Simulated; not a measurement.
# PbF2: single points about a listed cell

Aim: see how energy, forces, stress and gap of PbF2 answer to moves of single atoms, random distortions, further strains and shifts, distortions that keep the symmetry. Nothing is relaxed unless a step says so.

Computed with an electronic-structure code (DFT PBEsol, scalar-relativistic, plane waves, PAW, unless a step's input says otherwise).

2 further runs of the same task are left out: 1 that didn't finish, 1 set aside as unsound or not needed.

### Step 1. Starting point

Symmetry: Fm-3m, No. 225, cubic system. The conventional cell has a = 5.940 Å, b = 5.940 Å, c = 5.940 Å, α = 90.00°, β = 90.00°, γ = 90.00°. Around Pb (site symmetry m-3m) lie 8 F at 2.57 Å. F (site symmetry -43m) has 4 Pb at 2.57 Å as nearest neighbours.

As a file:

```cif
data_structure
_symmetry_space_group_name_H-M 'Fm-3m'
_symmetry_Int_Tables_number 225
_cell_length_a 5.9397
_cell_length_b 5.9397
_cell_length_c 5.9397
_cell_angle_alpha 90.000
_cell_angle_beta 90.000
_cell_angle_gamma 90.000
_cell_volume 209.55
loop_
_atom_site_label
_atom_site_type_symbol
_atom_site_symmetry_multiplicity
_atom_site_Wyckoff_symbol
_atom_site_fract_x
_atom_site_fract_y
_atom_site_fract_z
_atom_site_occupancy
Pb1 Pb 4 a 0.00000 0.00000 0.00000 1
F1 F 8 c 0.25000 0.75000 0.75000 1
```

The structure comes from the Crystallography Open Database.

### Step 2. A distortion that keeps the symmetry

What differs from the listed cell: strain xx, yy, zz, yz, xz, xy = -0.9, -0.9, -0.9, +0.0, +0.0, +0.0 %.

Input file input.yaml:

```yaml
crystal:
  lattice:
    - [0.0, 2.9432698425, 2.9432698425]
    - [2.9432698425, 0.0, 2.9432698425]
    - [2.9432698425, 2.9432698425, 0.0]
  atoms:
    - { symbol: Pb, position: [0.0, 0.0, 0.0] }
    - { symbol: F, position: [0.25, 0.25, 0.25] }
    - { symbol: F, position: [0.75, 0.75, 0.75] }
basis:
  ecutwfc: 420
kpoints:
  mp_grid: { grid: [8, 8, 8] }
hamiltonian:
  xc: pbesol
scf:
  occupations: { method: gaussian, width: 0.02 }
output:
  forces: true
  stress: true
  eigenvalues: true
```

Started as:

```console
$ dft run input.yaml --threads 1 --pin off --max-ram 1331MiB --backend cpu --events-out ev --progress --plain --runs-dir out
```

Output, cut to the lines that bear on the results:

```text
Warning: RAYON_NUM_THREADS=1 ignored (pool sized by the plan → 1); use --threads N
[...]
Pseudopotentials: kind: paw
Pseudopotential: Pb, paw, valence charge 14, recommended cutoff 420 eV (normal), Pb.paw
Pseudopotential: F, paw, valence charge 7, recommended cutoff 420 eV (normal), F.paw
Functional definition: PBEsol
[...]
Crystal: 3 atoms, lattice volume = 50.994 Å³
Basis set: ecut = 420 eV, 965 PW (Γ), exchange–correlation on 60×60×60 points (8 copies of the dense FFT grid, shifted against one another)
Bands: 18, of which v1, the nominal top of the filled ones, is band 14 counted from 1 (13 counted from 0)
Symmetry: 48 space group operations
Space group: Fm-3m (ITA 225), of the structure as read, at distance tolerance 3.7e-5 Å
k-points: 29 of 512
[...]
SCF iter   1: F=—  HF=-13357.257008 eV  |F-HF|=—  |Δ(HF+E_count)|=         —  Δρ=1.46e-2  dr2=7.41e-2  ethr=1.77e-3  ⟨swp⟩=5.9  Hψ=2561  notcnv=0
[...]
SCF iter   6: F=-13357.236841 eV  HF=-13357.236841 eV  |F-HF|=2.73e-8  |Δ(HF+E_count)|=   7.29e-7  Δρ=1.05e-5  dr2=4.71e-8  ethr=3.57e-10  ⟨swp⟩=4.1  Hψ=2599  notcnv=0
[...]
SCF converged after 6 iterations
Free energy (F): -13357.236841 eV
[...]
E sigma→0 (E₀):  -13357.236841 eV
Fermi energy:    7.352604 eV
[...]
--- Forces (eV/Å), atoms counted from 1 ---
  atom   1  Pb    -0.00000000     0.00000000    -0.00000000
  atom   2  F     -0.00000000     0.00000000     0.00000000
  atom   3  F      0.00000000     0.00000000     0.00000000
[...]
--- Stress (GPa, compression-positive) ---
        0.470822      -0.000000      -0.000000
       -0.000000       0.470822      -0.000000
        0.000000      -0.000000       0.470822
  P = ⅓ Tr σ = 0.4708 GPa (4.708 kbar)
--- Band table (eV; the first three rows and the last of 29) ---
  k-point 0: bands = ["-15.9576", "-15.2809", "-9.2056", "-9.2056", "-9.2056", "-9.1305", "-9.1305", "0.4992", "2.5776", "2.5776", "2.5776", "3.0821", "3.0821", "3.0821", "11.8937", "11.8937", "11.8937", "15.7597"]
[...]
```

Wall time 9.4 s (1 thread of an x86-64 CPU, shared host); peak memory 0.33 GiB.

### Step 3. A distortion of lower symmetry

The change: strain xx, yy, zz, yz, xz, xy = -4.5, -3.6, -2.6, +1.0, +0.0, +0.0 %; atoms moved by 0.25 Å root mean square, at most 0.35 Å.

Input file input.yaml:

```yaml
crystal:
  lattice:
    - [0.0, 2.891861739, 2.923104561]
    - [2.835672177, 0.0296094045, 2.8934951565]
    - [2.835672177, 2.8622523345, 0.0296094045]
  atoms:
    - { symbol: Pb, position: [0.0581514971, -0.0581514971, -0.0581514971] }
    - { symbol: F, position: [0.2319293749, 0.2680706251, 0.2680706251] }
    - { symbol: F, position: [0.709919128, 0.790080872, 0.790080872] }
basis:
  ecutwfc: 420
kpoints:
  mp_grid: { grid: [8, 8, 8] }
hamiltonian:
  xc: pbesol
scf:
  occupations: { method: gaussian, width: 0.02 }
output:
  forces: true
  stress: true
  eigenvalues: true
  populations: true
```

Started as:

```console
$ dft run input.yaml --threads 1 --pin off --max-ram 1331MiB --backend cpu --events-out ev --progress --plain --runs-dir out
```

Output, cut to the lines that bear on the results:

```text
Warning: RAYON_NUM_THREADS=1 ignored (pool sized by the plan → 1); use --threads N
[...]
[... 4 set-up lines as earlier in the session ...]
[...]
Crystal: 3 atoms, lattice volume = 46.965 Å³
Basis set: ecut = 420 eV, 917 PW (Γ), exchange–correlation on 60×60×54 points (8 copies of the dense FFT grid, shifted against one another)
Bands: 18, of which v1, the nominal top of the filled ones, is band 14 counted from 1 (13 counted from 0)
Symmetry: 2 space group operations
Space group: C2 (ITA 5), of the structure as read, at distance tolerance 3.6e-5 Å
k-points: 150 of 512 (time reversal used)
[...]
SCF converged after 6 iterations
Free energy (F): -13356.656362 eV
[...]
E sigma→0 (E₀):  -13356.656362 eV
Fermi energy:    8.875203 eV
[...]
--- Forces (eV/Å), atoms counted from 1 ---
  atom   1  Pb     2.13089659     0.00000000    -0.00000000
  atom   2  F     -0.85929005    -0.00000000     0.00000000
  atom   3  F     -1.27191867     0.00000000    -0.00000000
[...]
--- Stress (GPa, compression-positive) ---
       13.485565       0.000000      -0.000000
        0.000000      17.188835       1.407582
       -0.000000       1.407582      16.925154
  P = ⅓ Tr σ = 15.8665 GPa (158.665 kbar)
--- Band table (eV; the first three rows and the last of 150) ---
  k-point 0: bands = ["-15.6836", "-14.9297", "-7.9837", "-7.9680", "-7.8284", "-7.7425", "-7.6062", "1.9446", "2.5564", "2.6771", "3.2557", "3.7155", "3.8257", "4.2301", "13.0039", "14.2988", "14.4086", "16.9454"]
[...]
--- Löwdin populations: 3 sites ---
  site symbol       q [e]
     0     Pb     12.8968
     1      F      7.4993
     2      F      7.5045
  spilling = 0.003551 (of n_electrons = 28.000000)
```

It took 35 s on 1 thread of an x86-64 CPU, shared host; peak memory 0.43 GiB.

Site by site:

```
atom  Löwdin electrons
 Pb1             12.90
  F2              7.50
  F3              7.50
```

### Step 4. One atom moved

The change: atom 3 (F) moved by 0.23 Å.

Input file input.yaml:

```yaml
crystal:
  lattice:
    - [0.0, 2.96985, 2.96985]
    - [2.96985, 0.0, 2.96985]
    - [2.96985, 2.96985, 0.0]
  atoms:
    - { symbol: Pb, position: [0.0, 0.0, 0.0] }
    - { symbol: F, position: [0.25, 0.25, 0.25] }
    - { symbol: F, position: [0.712119299, 0.787880701, 0.787880701] }
basis:
  ecutwfc: 420
kpoints:
  mp_grid: { grid: [8, 8, 8] }
hamiltonian:
  xc: pbesol
scf:
  occupations: { method: gaussian, width: 0.02 }
output:
  forces: true
  stress: true
  eigenvalues: true
```

Started as:

```console
$ dft run input.yaml --threads 1 --pin off --max-ram 1331MiB --backend cpu --events-out ev --progress --plain --runs-dir out
```

Output, cut to the lines that bear on the results:

```text
Warning: RAYON_NUM_THREADS=1 ignored (pool sized by the plan → 1); use --threads N
[...]
[... 4 set-up lines as earlier in the session ...]
[...]
Crystal: 3 atoms, lattice volume = 52.388 Å³
Basis set: ecut = 420 eV, 965 PW (Γ), exchange–correlation on 60×60×60 points (8 copies of the dense FFT grid, shifted against one another)
Bands: 18, of which v1, the nominal top of the filled ones, is band 14 counted from 1 (13 counted from 0)
Symmetry: 4 space group operations
Space group: Imm2 (ITA 44), of the structure as read, at distance tolerance 3.7e-5 Å
k-points: 95 of 512 (time reversal used)
[...]
SCF iter   1: F=—  HF=-13357.193566 eV  |F-HF|=—  |Δ(HF+E_count)|=         —  Δρ=1.46e-2  dr2=7.63e-2  ethr=1.77e-3  ⟨swp⟩=6.0  Hψ=8450  notcnv=0
[...]
SCF iter   7: F=-13357.172965 eV  HF=-13357.172965 eV  |F-HF|=9.22e-9  |Δ(HF+E_count)|=   8.19e-9  Δρ=8.65e-6  dr2=3.12e-8  ethr=3.57e-10  ⟨swp⟩=5.6  Hψ=7701  notcnv=0
[...]
SCF converged after 7 iterations
Free energy (F): -13357.172965 eV
[...]
E sigma→0 (E₀):  -13357.172965 eV
Fermi energy:    7.003283 eV
[...]
--- Forces (eV/Å), atoms counted from 1 ---
  atom   1  Pb     0.14060837     0.00000000    -0.00000000
  atom   2  F      0.40077238    -0.00000000     0.00000000
  atom   3  F     -0.54137269     0.00000000    -0.00000000
[...]
--- Stress (GPa, compression-positive) ---
       -0.435800       0.000000      -0.000000
        0.000000      -0.948564       1.670420
       -0.000000       1.670420      -0.948564
  P = ⅓ Tr σ = -0.7776 GPa (-7.776 kbar)
--- Band table (eV; the first three rows and the last of 95) ---
  k-point 0: bands = ["-16.1847", "-15.5296", "-9.5909", "-9.5755", "-9.5706", "-9.5109", "-9.5087", "0.1056", "2.2516", "2.2989", "2.3487", "2.6673", "2.9271", "2.9543", "11.2374", "11.4277", "11.8963", "15.2343"]
[...]
```

It took 18 s on 1 thread of an x86-64 CPU, shared host; peak memory 0.41 GiB.

Sizes of the forces (eV/Å): Pb1 0.14, F2 0.40, F3 0.54.

### Step 5. Random moves and strain, cell strained

Against the listed cell: strain xx, yy, zz, yz, xz, xy = +0.7, -0.3, -0.5, -2.0, +1.2, -0.3 %; atoms moved by 0.03 Å root mean square, at most 0.04 Å.

Input file input.yaml:

```yaml
crystal:
  lattice:
    - [0.025243725, 2.9021671185, 2.8944455085]
    - [3.0261286575, -0.069316299, 2.9890055325]
    - [2.9810463345, 2.9516448195, -0.024233976]
  atoms:
    - { symbol: Pb, position: [-0.0068740845, 0.0075003788, -0.0050861155] }
    - { symbol: F, position: [0.2587041433, 0.2436663468, 0.2499528596] }
    - { symbol: F, position: [0.7481699412, 0.7488332744, 0.7551332559] }
basis:
  ecutwfc: 420
kpoints:
  mp_grid: { grid: [8, 8, 8] }
hamiltonian:
  xc: pbesol
scf:
  occupations: { method: gaussian, width: 0.02 }
output:
  forces: true
  stress: true
  eigenvalues: true
```

Started as:

```console
$ dft run input.yaml --threads 1 --pin off --max-ram 1331MiB --backend cpu --events-out ev --progress --plain --runs-dir out
```

Output, cut to the lines that bear on the results:

```text
Warning: RAYON_NUM_THREADS=1 ignored (pool sized by the plan → 1); use --threads N
[...]
[... 4 set-up lines as earlier in the session ...]
[...]
Crystal: 3 atoms, lattice volume = 52.301 Å³
Basis set: ecut = 420 eV, 995 PW (Γ), exchange–correlation on 60×60×60 points (8 copies of the dense FFT grid, shifted against one another)
Bands: 18, of which v1, the nominal top of the filled ones, is band 14 counted from 1 (13 counted from 0)
Symmetry: 1 space group operations
Space group: P1 (ITA 1), of the structure as read, at distance tolerance 3.7e-5 Å
k-points: 260 of 512 (time reversal used)
[...]
SCF iter   1: F=—  HF=-13357.235057 eV  |F-HF|=—  |Δ(HF+E_count)|=         —  Δρ=1.45e-2  dr2=7.51e-2  ethr=1.77e-3  ⟨swp⟩=6.0  Hψ=23178  notcnv=0
[...]
SCF iter   7: F=-13357.214851 eV  HF=-13357.214851 eV  |F-HF|=3.83e-9  |Δ(HF+E_count)|=   3.68e-7  Δρ=7.71e-6  dr2=1.91e-8  ethr=3.57e-10  ⟨swp⟩=3.2  Hψ=20174  notcnv=0
[...]
SCF converged after 7 iterations
Free energy (F): -13357.214851 eV
[...]
E sigma→0 (E₀):  -13357.214851 eV
Fermi energy:    7.001975 eV
[...]
--- Forces (eV/Å), atoms counted from 1 ---
  atom   1  Pb    -0.01667089     0.06371055     0.02383860
  atom   2  F      0.16031826    -0.11949576    -0.05303600
  atom   3  F     -0.14364090     0.05575448     0.02920988
[...]
--- Stress (GPa, compression-positive) ---
       -1.457949      -0.131483      -0.822369
       -0.131483      -0.908012       1.394698
       -0.822369       1.394698      -0.802566
  P = ⅓ Tr σ = -1.0562 GPa (-10.562 kbar)
--- Band table (eV; the first three rows and the last of 260) ---
  k-point 0: bands = ["-16.1551", "-15.5236", "-9.5664", "-9.5614", "-9.5519", "-9.4982", "-9.4944", "0.1048", "2.3002", "2.3592", "2.3789", "2.7478", "2.8182", "2.9702", "11.1226", "11.5278", "11.8517", "15.3018"]
[...]
```

Run time: 44 s. Hardware: 1 thread of an x86-64 CPU, shared host; peak memory 0.54 GiB.

(Part 1 of 2 ends here.)
